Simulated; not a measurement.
# YAlSe3: from a guess to a relaxed structure, part 2 of 3

The task: take a trial cell of YAlSe3 to zero force and stress.

DFT PBE, scalar-relativistic, plane waves, PAW.

## 3. Rough relaxation on the coarse mesh

Input file input.yaml:

```yaml
crystal:
  lattice:
    - [4.76914216, 0.0, 0.0]
    - [0.0, 4.76914216, 0.0]
    - [0.0, 0.0, 4.76914216]
  atoms:
    - { symbol: "Y", position: [0.5, 0.5, 0.5] }
    - { symbol: Al, position: [0.0, 0.0, 0.0] }
    - { symbol: Se, position: [0.5, 0.0, 0.5] }
    - { symbol: Se, position: [0.0, 0.5, 0.5] }
    - { symbol: Se, position: [0.5, 0.5, 0.0] }
basis:
  ecutwfc: 420
kpoints:
  mp_grid: { grid: [4, 4, 4] }
hamiltonian:
  xc: pbe
scf:
  occupations: { method: gaussian, width: 0.1 }
  lower_state_search: "off"
output:
  forces: true
  stress: true
  eigenvalues: true
relax:
  adjacent_minimum: "off"
  f_tol: 0.04
  max_steps: 70
  cell: { stress_tol: 0.4 }
```

Command:

```bash
dft run input.yaml --threads 1 --pin off --max-ram 2048MiB --backend cpu --events-out ev --progress --plain --runs-dir out
```

Log:

```text
Warning: RAYON_NUM_THREADS=1 ignored (pool sized by the plan → 1); use --threads N
Engine: dft, aarch64-unknown-linux-gnu
Pseudopotentials: kind: paw
Pseudopotential: Y, paw, valence charge 11, recommended cutoff 420 eV (normal), Y.paw
Pseudopotential: Al, paw, valence charge 3, recommended cutoff 420 eV (normal), Al.paw
Pseudopotential: Se, paw, valence charge 16, recommended cutoff 420 eV (normal), Se.paw
Functional definition: PBE
  parameter kappa = 0.804
  parameter beta = 0.06672455060314922
  exchange = pbe_x(kappa = kappa, mu = beta*pi^2/3)
  correlation = pbe_c(beta = beta)
Crystal: 5 atoms, lattice volume = 108.473 Å³
Basis set: ecut = 420 eV, 2103 PW (Γ), exchange–correlation on 64×64×64 points (8 copies of the dense FFT grid, shifted against one another)
Bands: 38, of which v1, the nominal top of the filled ones, is band 31 counted from 1 (30 counted from 0)
Symmetry: 48 space group operations
Space group: Pm-3m (ITA 221), of the structure as read, at distance tolerance 4.8e-5 Å
k-points: 10 of 64
Non-local potential: Y, projectors of the file, l = 0: 3, l = 1: 2, l = 2: 2, l = 3: 1
Non-local potential: Al, projectors of the file, l = 0: 2, l = 1: 2, l = 2: 1
Non-local potential: Se, projectors of the file, l = 0: 2, l = 1: 2, l = 2: 3, l = 3: 1
PAW form: soft (Blöchl's): semilocal exchange-correlation on the pseudo side does not see the compensation charge
PAW one-centre angular grid: Y, 590 points (default); XC on 64 Gauss nodes
PAW one-centre angular grid: Al, 110 points (default); XC on 64 Gauss nodes
PAW one-centre angular grid: Se, 590 points (default); XC on 64 Gauss nodes
Initial density: superposition of atomic densities (neutral atoms: chi_scale 0, normalization atom), corrected by the library's trained network
Initial wavefunctions: pseudopotential atomic-orbital guess
Functional: x = pbe(κ = 0.804, μ = 0.2195149727645171), c = pbe(β = 0.06672455060314922)
SCF iter   1: F=—  HF=-20790.900832 eV  |F-HF|=—  |Δ(HF+E_count)|=         —  Δρ=7.23e-3  dr2=1.40e-1  ethr=1.77e-3  ⟨swp⟩=5.8  Hψ=1508  notcnv=0  defer=1
preconditioner: auto → Kerker (q_TF=auto, 2.485 Å⁻¹)  [metal: Δε(μ)=0.087 eV  Ē_g=8.418 eV  σ=0.100 eV  W_gap=0.43  n_scr=26 (ndim 8)  ℏωp=17.5 eV  f_vac=0.000  D(μ)=7.74/eV (n_scr^D=80)]
SCF iter   2: F=—  HF=-20790.881201 eV  |F-HF|=—  |Δ(HF+E_count)|=   1.96e-2  Δρ=3.68e-3  dr2=4.67e-2  ethr=2.26e-4  ⟨swp⟩=1.0  Hψ=460  notcnv=0  defer=2
preconditioner: auto → Resta (q_TF=auto, 2.485 Å⁻¹)  ε∞=5.3  [insulator: Δε(μ)=0.105 eV  Ē_g=8.436 eV  σ=0.100 eV  W_gap=0.51  n_scr=26 (ndim 8)  ℏωp=17.5 eV  f_vac=0.000  D(μ)=7.59/eV (n_scr^D=80)  ε∞_Penn≈5.3]
SCF iter   3: F=—  HF=-20790.871442 eV  |F-HF|=—  |Δ(HF+E_count)|=   9.76e-3  Δρ=6.44e-4  dr2=1.46e-3  ethr=7.52e-5  ⟨swp⟩=2.0  Hψ=390  notcnv=0  defer=2
SCF iter   4: F=—  HF=-20790.871083 eV  |F-HF|=—  |Δ(HF+E_count)|=   3.59e-4  Δρ=1.09e-4  dr2=9.20e-6  ethr=2.36e-6  ⟨swp⟩=2.0  Hψ=412  notcnv=0  defer=2
SCF iter   5: F=—  HF=-20790.871170 eV  |F-HF|=—  |Δ(HF+E_count)|=   8.75e-5  Δρ=2.66e-5  dr2=1.03e-6  ethr=1.48e-8  ⟨swp⟩=2.0  Hψ=666  notcnv=0  defer=3
SCF iter   6: F=—  HF=-20790.871169 eV  |F-HF|=—  |Δ(HF+E_count)|=   1.19e-6  Δρ=1.21e-5  dr2=1.17e-7  ethr=1.67e-9  ⟨swp⟩=2.0  Hψ=662  notcnv=0  defer=3
SCF iter   7: F=-20790.871169 eV  HF=-20790.871169 eV  |F-HF|=1.75e-9  |Δ(HF+E_count)|=   7.37e-8  Δρ=2.24e-6  dr2=5.00e-9  ethr=1.61e-10  ⟨swp⟩=8.4  Hψ=1551  notcnv=0
SCF 1 converged in 7 iterations: F = -20790.871169 eV  dr2 = 5.00e-9
relax step   1: F+E_penalty+E_count = -20790.87116934 eV  Δ(F+E_penalty+E_count) = +0.000e0 eV  max|allowed force component| = 2.435e-29 eV/Å  Δτ_max = 0.0000 Å  P = +33.525 GPa  Ω = 108.473 Å³  (7 SCF iters, dr2 threshold 1.00e-7 eV, accepted)
Crystal: 5 atoms, lattice volume = 125.123 Å³
Basis set: ecut = 420 eV, 2469 PW (Γ), exchange–correlation on 64×64×64 points (8 copies of the dense FFT grid, shifted against one another)
Initial density: handed on by an earlier stage of this run
Initial wavefunctions: those handed on with the density
iter 1 solved again at ethr=7.86e-4 eV; its pass at ethr=3.10e-3 eV (dr2=4.87e-1 eV) is discarded
SCF iter   1: F=—  HF=-20793.550181 eV  |F-HF|=—  |Δ(HF+E_count)|=         —  Δρ=9.69e-3  dr2=4.90e-1  ethr=7.86e-4  ⟨swp⟩=1.4  Hψ=2157  notcnv=0
preconditioner: auto → LDOS  [metal: Δε(μ)=0.016 eV  Ē_g=8.067 eV  σ=0.100 eV  W_gap=0.09  n_scr=26 (ndim 8)  ℏωp=16.3 eV  f_vac=0.016  D(μ)=7.21/eV (n_scr^D=80)  β→1.0]
SCF iter   2: F=—  HF=-20793.413085 eV  |F-HF|=—  |Δ(HF+E_count)|=   1.37e-1  Δρ=5.25e-3  dr2=3.67e-2  ethr=7.86e-4  ⟨swp⟩=2.9  Hψ=581  notcnv=0
preconditioner: auto → Kerker (q_TF=auto, 2.427 Å⁻¹)  [metal: Δε(μ)=0.078 eV  Ē_g=8.085 eV  σ=0.100 eV  W_gap=0.38  n_scr=26 (ndim 8)  ℏωp=16.3 eV  f_vac=0.008  D(μ)=4.99/eV (n_scr^D=32)  β→0.5]
SCF iter   3: F=—  HF=-20793.409473 eV  |F-HF|=—  |Δ(HF+E_count)|=   3.61e-3  Δρ=2.02e-3  dr2=4.31e-3  ethr=5.92e-5  ⟨swp⟩=2.4  Hψ=797  notcnv=0  defer=9
SCF iter   4: F=—  HF=-20793.409667 eV  |F-HF|=—  |Δ(HF+E_count)|=   1.94e-4  Δρ=4.21e-4  dr2=1.95e-4  ethr=6.95e-6  ⟨swp⟩=2.0  Hψ=662  notcnv=0  defer=10
SCF iter   5: F=—  HF=-20793.409282 eV  |F-HF|=—  |Δ(HF+E_count)|=   3.85e-4  Δρ=1.68e-4  dr2=3.37e-5  ethr=3.15e-7  ⟨swp⟩=2.0  Hψ=663  notcnv=0  defer=10
SCF iter   6: F=—  HF=-20793.409590 eV  |F-HF|=—  |Δ(HF+E_count)|=   3.08e-4  Δρ=3.88e-5  dr2=1.98e-6  ethr=5.44e-8  ⟨swp⟩=2.0  Hψ=663  notcnv=0  defer=10
SCF iter   7: F=-20793.409590 eV  HF=-20793.409590 eV  |F-HF|=1.63e-8  |Δ(HF+E_count)|=   4.96e-7  Δρ=9.69e-6  dr2=1.39e-7  ethr=8.06e-10  ⟨swp⟩=10.0  Hψ=2053  notcnv=0
SCF 2 converged in 7 iterations: F = -20793.409590 eV  dr2 = 1.39e-7
relax step   2: F+E_penalty+E_count = -20793.40959015 eV  Δ(F+E_penalty+E_count) = -2.538e0 eV  max|allowed force component| = 7.810e-30 eV/Å  Δτ_max = 0.0000 Å  P = +16.821 GPa  Ω = 125.123 Å³  energy of the carried Pulay correction = -1.420e-3 eV  (7 SCF iters, dr2 threshold 5.00e-7 eV, accepted)
Crystal: 5 atoms, lattice volume = 143.395 Å³
Basis set: ecut = 420 eV, 2801 PW (Γ), exchange–correlation on 64×64×64 points (8 copies of the dense FFT grid, shifted against one another)
iter 1 solved again at ethr=6.27e-4 eV; its pass at ethr=3.10e-3 eV (dr2=3.89e-1 eV) is discarded
SCF iter   1: F=—  HF=-20794.813175 eV  |F-HF|=—  |Δ(HF+E_count)|=         —  Δρ=8.40e-3  dr2=3.87e-1  ethr=6.27e-4  ⟨swp⟩=2.3  Hψ=2365  notcnv=0
preconditioner: auto → LDOS  [metal: Δε(μ)=0.051 eV  Ē_g=7.701 eV  σ=0.100 eV  W_gap=0.27  n_scr=26 (ndim 8)  ℏωp=15.2 eV  f_vac=0.025  D(μ)=6.82/eV (n_scr^D=56)  β→1.0]
SCF iter   2: F=—  HF=-20794.696233 eV  |F-HF|=—  |Δ(HF+E_count)|=   1.17e-1  Δρ=5.44e-3  dr2=7.11e-2  ethr=6.25e-4  ⟨swp⟩=3.9  Hψ=825  notcnv=0  defer=3
SCF iter   3: F=—  HF=-20794.674461 eV  |F-HF|=—  |Δ(HF+E_count)|=   2.18e-2  Δρ=7.50e-4  dr2=1.82e-3  ethr=1.15e-4  ⟨swp⟩=2.4  Hψ=719  notcnv=0  defer=18
SCF iter   4: F=—  HF=-20794.673942 eV  |F-HF|=—  |Δ(HF+E_count)|=   5.19e-4  Δρ=2.91e-4  dr2=1.68e-4  ethr=2.94e-6  ⟨swp⟩=2.0  Hψ=662  notcnv=0  defer=19
SCF iter   5: F=—  HF=-20794.673905 eV  |F-HF|=—  |Δ(HF+E_count)|=   3.67e-5  Δρ=1.38e-4  dr2=3.45e-5  ethr=2.71e-7  ⟨swp⟩=2.0  Hψ=673  notcnv=0  defer=19
SCF iter   6: F=—  HF=-20794.673918 eV  |F-HF|=—  |Δ(HF+E_count)|=   1.27e-5  Δρ=2.81e-5  dr2=1.26e-6  ethr=5.56e-8  ⟨swp⟩=2.0  Hψ=671  notcnv=0  defer=19
SCF iter   7: F=-20794.673917 eV  HF=-20794.673917 eV  |F-HF|=2.42e-8  |Δ(HF+E_count)|=   6.91e-7  Δρ=6.33e-6  dr2=6.82e-8  ethr=8.06e-10  ⟨swp⟩=10.4  Hψ=1944  notcnv=0
SCF 3 converged in 7 iterations: F = -20794.673917 eV  dr2 = 6.82e-8
relax step   3: F+E_penalty+E_count = -20794.67391700 eV  Δ(F+E_penalty+E_count) = -1.264e0 eV  max|allowed force component| = 4.799e-30 eV/Å  Δτ_max = 0.0000 Å  P = +6.432 GPa  Ω = 143.395 Å³  energy of the carried Pulay correction = -2.764e-3 eV  (7 SCF iters, dr2 threshold 5.00e-7 eV, accepted)
Crystal: 5 atoms, lattice volume = 157.609 Å³
Basis set: ecut = 420 eV, 3071 PW (Γ), exchange–correlation on 64×64×64 points (8 copies of the dense FFT grid, shifted against one another)
iter 1 solved again at ethr=2.58e-4 eV; its pass at ethr=3.10e-3 eV (dr2=1.60e-1 eV) is discarded
SCF iter   1: F=—  HF=-20795.071153 eV  |F-HF|=—  |Δ(HF+E_count)|=         —  Δρ=5.23e-3  dr2=1.60e-1  ethr=2.58e-4  ⟨swp⟩=1.6  Hψ=2203  notcnv=0
preconditioner: auto → LDOS  [metal: Δε(μ)=0.039 eV  Ē_g=7.439 eV  σ=0.100 eV  W_gap=0.22  n_scr=32 (ndim 8)  ℏωp=14.5 eV  f_vac=0.033  D(μ)=10.15/eV (n_scr^D=92)  β→1.0]
SCF iter   2: F=—  HF=-20795.015713 eV  |F-HF|=—  |Δ(HF+E_count)|=   5.54e-2  Δρ=2.21e-3  dr2=3.69e-3  ethr=2.58e-4  ⟨swp⟩=3.0  Hψ=688  notcnv=0  defer=3
SCF iter   3: F=—  HF=-20795.018442 eV  |F-HF|=—  |Δ(HF+E_count)|=   2.73e-3  Δρ=5.56e-4  dr2=8.56e-4  ethr=5.95e-6  ⟨swp⟩=2.0  Hψ=711  notcnv=0  defer=3
SCF iter   4: F=—  HF=-20795.017933 eV  |F-HF|=—  |Δ(HF+E_count)|=   5.09e-4  Δρ=2.77e-4  dr2=2.76e-4  ethr=1.38e-6  ⟨swp⟩=2.0  Hψ=679  notcnv=0  defer=3
SCF iter   5: F=—  HF=-20795.017291 eV  |F-HF|=—  |Δ(HF+E_count)|=   6.42e-4  Δρ=7.05e-5  dr2=1.78e-5  ethr=4.45e-7  ⟨swp⟩=2.1  Hψ=482  notcnv=0  defer=3
SCF iter   6: F=-20795.017290 eV  HF=-20795.017290 eV  |F-HF|=1.38e-7  |Δ(HF+E_count)|=   1.67e-6  Δρ=1.05e-5  dr2=2.96e-7  ethr=8.06e-10  ⟨swp⟩=7.5  Hψ=2205  notcnv=0
SCF 4 converged in 6 iterations: F = -20795.017290 eV  dr2 = 2.96e-7
relax step   4: F+E_penalty+E_count = -20795.01728962 eV  Δ(F+E_penalty+E_count) = -3.434e-1 eV  max|allowed force component| = 8.283e-30 eV/Å  Δτ_max = 0.0000 Å  P = +1.660 GPa  Ω = 157.609 Å³  energy of the carried Pulay correction = -3.684e-3 eV  (6 SCF iters, dr2 threshold 5.00e-7 eV, accepted)
Crystal: 5 atoms, lattice volume = 164.768 Å³
Basis set: ecut = 420 eV, 3191 PW (Γ), exchange–correlation on 64×64×64 points (8 copies of the dense FFT grid, shifted against one another)
iter 1 solved again at ethr=5.58e-5 eV; its pass at ethr=3.10e-3 eV (dr2=3.46e-2 eV) is discarded
SCF iter   1: F=—  HF=-20795.062183 eV  |F-HF|=—  |Δ(HF+E_count)|=         —  Δρ=2.42e-3  dr2=3.51e-2  ethr=5.58e-5  ⟨swp⟩=2.0  Hψ=2080  notcnv=0
preconditioner: auto → LDOS  [metal: Δε(μ)=0.070 eV  Ē_g=7.261 eV  σ=0.100 eV  W_gap=0.35  n_scr=32 (ndim 8)  ℏωp=14.2 eV  f_vac=0.033  D(μ)=11.49/eV (n_scr^D=122)  β→1.0]
SCF iter   2: F=—  HF=-20795.049792 eV  |F-HF|=—  |Δ(HF+E_count)|=   1.24e-2  Δρ=1.02e-3  dr2=1.01e-3  ethr=5.58e-5  ⟨swp⟩=2.0  Hψ=553  notcnv=0
SCF iter   3: F=—  HF=-20795.050561 eV  |F-HF|=—  |Δ(HF+E_count)|=   7.69e-4  Δρ=2.77e-4  dr2=1.81e-4  ethr=1.63e-6  ⟨swp⟩=2.0  Hψ=689  notcnv=0
SCF iter   4: F=—  HF=-20795.049484 eV  |F-HF|=—  |Δ(HF+E_count)|=   1.08e-3  Δρ=1.20e-4  dr2=2.44e-5  ethr=2.92e-7  ⟨swp⟩=2.0  Hψ=689  notcnv=0
SCF iter   5: F=—  HF=-20795.049482 eV  |F-HF|=—  |Δ(HF+E_count)|=   2.33e-6  Δρ=3.42e-5  dr2=9.52e-7  ethr=3.93e-8  ⟨swp⟩=2.0  Hψ=693  notcnv=0
SCF iter   6: F=-20795.049483 eV  HF=-20795.049483 eV  |F-HF|=2.80e-8  |Δ(HF+E_count)|=   7.43e-7  Δρ=5.24e-6  dr2=2.81e-8  ethr=8.06e-10  ⟨swp⟩=7.0  Hψ=1711  notcnv=0
SCF 5 converged in 6 iterations: F = -20795.049483 eV  dr2 = 2.81e-8
relax step   5: F+E_penalty+E_count = -20795.04948294 eV  Δ(F+E_penalty+E_count) = -3.219e-2 eV  max|allowed force component| = 7.448e-30 eV/Å  Δτ_max = 0.0000 Å  P = -0.155 GPa  Ω = 164.768 Å³  energy of the carried Pulay correction = -4.113e-3 eV  (6 SCF iters, dr2 threshold 5.00e-7 eV, accepted)
Basis set: ecut = 420 eV, 3191 PW (Γ), exchange–correlation on 80×80×80 points (8 copies of the dense FFT grid, shifted against one another)
Initial wavefunctions: pseudopotential atomic-orbital guess (no wavefunctions were taken with the density)
iter 1 solved again at ethr=1.71e-7 eV; its pass at ethr=3.10e-3 eV (dr2=1.06e-4 eV) is discarded
SCF iter   1: F=—  HF=-20795.056590 eV  |F-HF|=—  |Δ(HF+E_count)|=         —  Δρ=1.49e-3  dr2=1.13e-4  ethr=1.71e-7  ⟨swp⟩=2.7  Hψ=2282  notcnv=0
preconditioner: auto → LDOS  [metal: Δε(μ)=0.016 eV  Ē_g=7.253 eV  σ=0.100 eV  W_gap=0.09  n_scr=32 (ndim 8)  ℏωp=14.2 eV  f_vac=0.031  D(μ)=11.57/eV (n_scr^D=122)  β→1.0]
SCF iter   2: F=—  HF=-20795.079359 eV  |F-HF|=—  |Δ(HF+E_count)|=   2.28e-2  Δρ=2.87e-4  dr2=2.12e-4  ethr=1.71e-7  ⟨swp⟩=3.0  Hψ=835  notcnv=0
SCF iter   3: F=—  HF=-20795.078693 eV  |F-HF|=—  |Δ(HF+E_count)|=   6.65e-4  Δρ=1.24e-4  dr2=5.41e-6  ethr=1.71e-7  ⟨swp⟩=2.0  Hψ=695  notcnv=0
SCF iter   4: F=—  HF=-20795.078804 eV  |F-HF|=—  |Δ(HF+E_count)|=   1.11e-4  Δρ=1.97e-5  dr2=1.46e-6  ethr=8.73e-9  ⟨swp⟩=2.0  Hψ=689  notcnv=0
SCF iter   5: F=—  HF=-20795.078804 eV  |F-HF|=—  |Δ(HF+E_count)|=   1.87e-7  Δρ=5.35e-6  dr2=9.44e-8  ethr=2.35e-9  ⟨swp⟩=2.0  Hψ=480  notcnv=0
SCF iter   6: F=-20795.078804 eV  HF=-20795.078804 eV  |F-HF|=9.82e-11  |Δ(HF+E_count)|=   1.95e-8  Δρ=7.40e-7  dr2=1.25e-9  ethr=5.16e-12  ⟨swp⟩=2.9  Hψ=1522  notcnv=0
SCF 6 converged in 6 iterations: F = -20795.078804 eV  dr2 = 1.25e-9
relax step   6: F+E_penalty+E_count = -20795.07880439 eV  Δ(F+E_penalty+E_count) = -2.932e-2 eV  max|allowed force component| = 2.232e-29 eV/Å  Δτ_max = 0.0000 Å  P = +0.227 GPa  Ω = 164.768 Å³  stress off target by 2.27e-1 GPa  SCF on the basis re-selected at this cell (its energy is not comparable with the rows above)  (6 SCF iters)
basis re-selected at this cell: Δ(F+E_penalty+E_count) = -2.932e-2 eV, ΔP = +0.382 GPa vs the last step (what re-selecting the basis moved, of the pressure what is left beyond the Pulay correction that the steps carried, after the strain that the cell walked since its last selection, with what the two solves' SCF thresholds leave and, on support functions, any second-order correction that the steps lacked; it is no measure of the basis error at this ecutwfc). The dense FFT grid was sized anew with the basis: this SCF ran on 40×40×40 points, the steps before it on 32×32×32, so part of this shift can come from that change (see relax.cell in the input reference). This SCF's stress stands 2.27e-1 GPa from its target on what of the cell is left free (relax.cell.stress_tol is 4.00e-1 GPa) and its largest allowed force component is 2.23e-29 eV/Å (relax.f_tol is 4.00e-2 eV/Å): within both
SCF converged after 6 iterations
Free energy (F): -20795.078804 eV
Harris-Foulkes:  -20795.078804 eV  (|F-HF|=9.82e-11)
Internal energy: -20795.020916 eV  (E = F + TS)
E sigma→0 (E₀):  -20795.049860 eV
Entropy (-TS):   -0.057888 eV (-11.578 meV/atom)
Fermi energy:    4.195004 eV
--- Per-component energies (eV) ---
  E_band       = -1440.301480
  E_kinetic    = 675.177424
  E_local      = -10032.232344  (includes V_loc(G=0)·N_el)
  E_nonlocal   = -1726.230045
  E_hartree    = 4778.905234
  E_xc         = -520.957136
  E_vxc        = -515.915481  (∫ρ·V_xc dr)
  E_paw        = -9025.573503  (= ΣΔE_a)
  E_vpaw       = 601.087292  (= ΣTr[D̂ρ^β])
  E_aug_tail   = -0.001770  (compensation charges beyond the density's cutoff)
  E_ewald      = -4944.108776
  E_smearing   = -0.057888  (= −TS)
  E_closure    = 0.000000  (closes the sum)
  Σ components = -20795.078804   (vs F -20795.078804, Δ=0.00e0)
--- Forces (eV/Å), atoms counted from 1 ---
  atom   1  Y      0.00000000     0.00000000     0.00000000
  atom   2  Al     0.00000000    -0.00000000     0.00000000
  atom   3  Se    -0.00000000    -0.00000000    -0.00000000
  atom   4  Se    -0.00000000     0.00000000     0.00000000
  atom   5  Se    -0.00000000    -0.00000000     0.00000000
  max |Σ_I F_I| component: 2.51e-29 eV/Å
--- Stress (GPa, compression-positive) ---
        0.226954      -0.000000       0.000000
       -0.000000       0.226954      -0.000000
        0.000000      -0.000000       0.226954
  P = ⅓ Tr σ = 0.2270 GPa (2.270 kbar)
--- Band table (eV; the first three rows and the last of 10) ---
  k-point 0: bands = ["-42.2882", "-42.2882", "-42.2882", "-42.2878", "-42.2878", "-42.2875", "-42.2199", "-42.2199", "-42.2199", "-42.2192", "-42.2192", "-42.2192", "-42.2074", "-42.2057", "-42.2057", "-37.0910", "-17.1929", "-17.1929", "-17.1929", "-7.7386", "-7.0781", "-7.0781", "1.5306", "2.0911", "2.0911", "2.0911", "3.8188", "3.8188", "3.8188", "4.2671", "4.2671", "4.2671", "6.8901", "6.8901", "6.8901", "8.2088", "8.2088", "8.2088"]
  k-point 1: bands = ["-42.2882", "-42.2882", "-42.2882", "-42.2878", "-42.2878", "-42.2876", "-42.2199", "-42.2198", "-42.2198", "-42.2193", "-42.2193", "-42.2192", "-42.2071", "-42.2058", "-42.2057", "-37.0913", "-17.2066", "-17.1925", "-17.1925", "-7.6252", "-7.0735", "-7.0365", "1.0958", "2.1556", "2.2368", "2.2368", "3.4124", "3.4124", "3.6532", "3.8366", "4.1815", "4.1815", "6.9406", "7.2459", "7.7576", "7.7576", "7.9050", "7.9050"]
  k-point 2: bands = ["-42.2882", "-42.2882", "-42.2882", "-42.2878", "-42.2877", "-42.2876", "-42.2199", "-42.2196", "-42.2196", "-42.2196", "-42.2196", "-42.2192", "-42.2068", "-42.2059", "-42.2057", "-37.0917", "-17.2202", "-17.1921", "-17.1921", "-7.5188", "-7.0690", "-6.9796", "0.9300", "1.5855", "2.5810", "2.5810", "2.8205", "2.8205", "3.5040", "4.1437", "4.1975", "4.1975", "6.4531", "6.9939", "7.5844", "7.5844", "8.7827", "8.7827"]
  k-point 9: bands = ["-42.2882", "-42.2881", "-42.2881", "-42.2877", "-42.2877", "-42.2877", "-42.2196", "-42.2196", "-42.2196", "-42.2195", "-42.2195", "-42.2195", "-42.2059", "-42.2059", "-42.2059", "-37.0930", "-17.2185", "-17.2185", "-17.2185", "-6.9451", "-6.9451", "-6.9451", "0.6676", "1.5264", "1.5264", "1.5264", "1.5375", "2.0919", "2.0919", "4.7737", "4.7737", "4.7737", "7.9100", "7.9100", "7.9100", "9.9309", "9.9309", "9.9309"]
--- Relaxed structure (5 steps of the walk, 5 accepted, 1 SCFs on fresh bases) ---
  F+E_penalty+E_count = -20795.07880439 eV   max|allowed force component| = 2.232e-29 eV/Å   (the final SCF, on the basis selected at the relaxed cell)
  cell:  # Å, volume = 164.7682 Å³
    - [5.482236684794261, -2.313122110290086e-33, 2.8246972517679458e-33]
    - [-1.2859594732835605e-33, 5.482236684794261, -2.5679065925163143e-34]
    - [2.3111159332646827e-33, 0.0, 5.482236684794261]
  atoms:
    - { symbol: Y, position: [0.5, 0.5, 0.5] }
    - { symbol: Al, position: [-4.953246030750688e-35, 3.1549337777175435e-37, 4.0383152352686156e-36] }
    - { symbol: Se, position: [0.5, 6.046956406955718e-37, 0.5] }
    - { symbol: Se, position: [1.4407530917555008e-35, 0.5, 0.5] }
    - { symbol: Se, position: [0.5, 0.5, -7.992498903153133e-37] }
```

Run time: 20 s. Hardware: 1 thread of Arm Neoverse V1, shared host; peak memory 0.42 GiB.

Relaxation path:

```csv
step,energy from step 1 (eV/cell),largest force component (eV/Å),pressure (GPa),volume (Å³)
1,0.0000,0.0000,33.53,108.47
2,-2.5384,0.0000,16.82,125.12
3,-3.8027,0.0000,6.43,143.40
4,-4.1461,0.0000,1.66,157.61
5,-4.1783,0.0000,-0.16,164.77
6,-4.2076,0.0000,0.23,164.77
```

Step 1 is the start. Step 6 repeats the geometry before it on a plane-wave basis chosen anew for that cell, so its energy need not be comparable with the rows above.

|  | before | after | change |
| --- | --- | --- | --- |
| a (Å) | 4.769 | 5.482 | +15.0 % |
| b (Å) | 4.769 | 5.482 | +15.0 % |
| c (Å) | 4.769 | 5.482 | +15.0 % |
| volume (Å³/atom) | 21.69 | 32.95 | +51.9 % |
| shortest distance (Å) | 2.385 | 2.741 | +15.0 % |
| space group (0.01 Å) | Pm-3m | Pm-3m | same |

The run keeps the 48 symmetry operations of the start, so it could not have lowered the symmetry.

(Continued in part 3 of 3.)
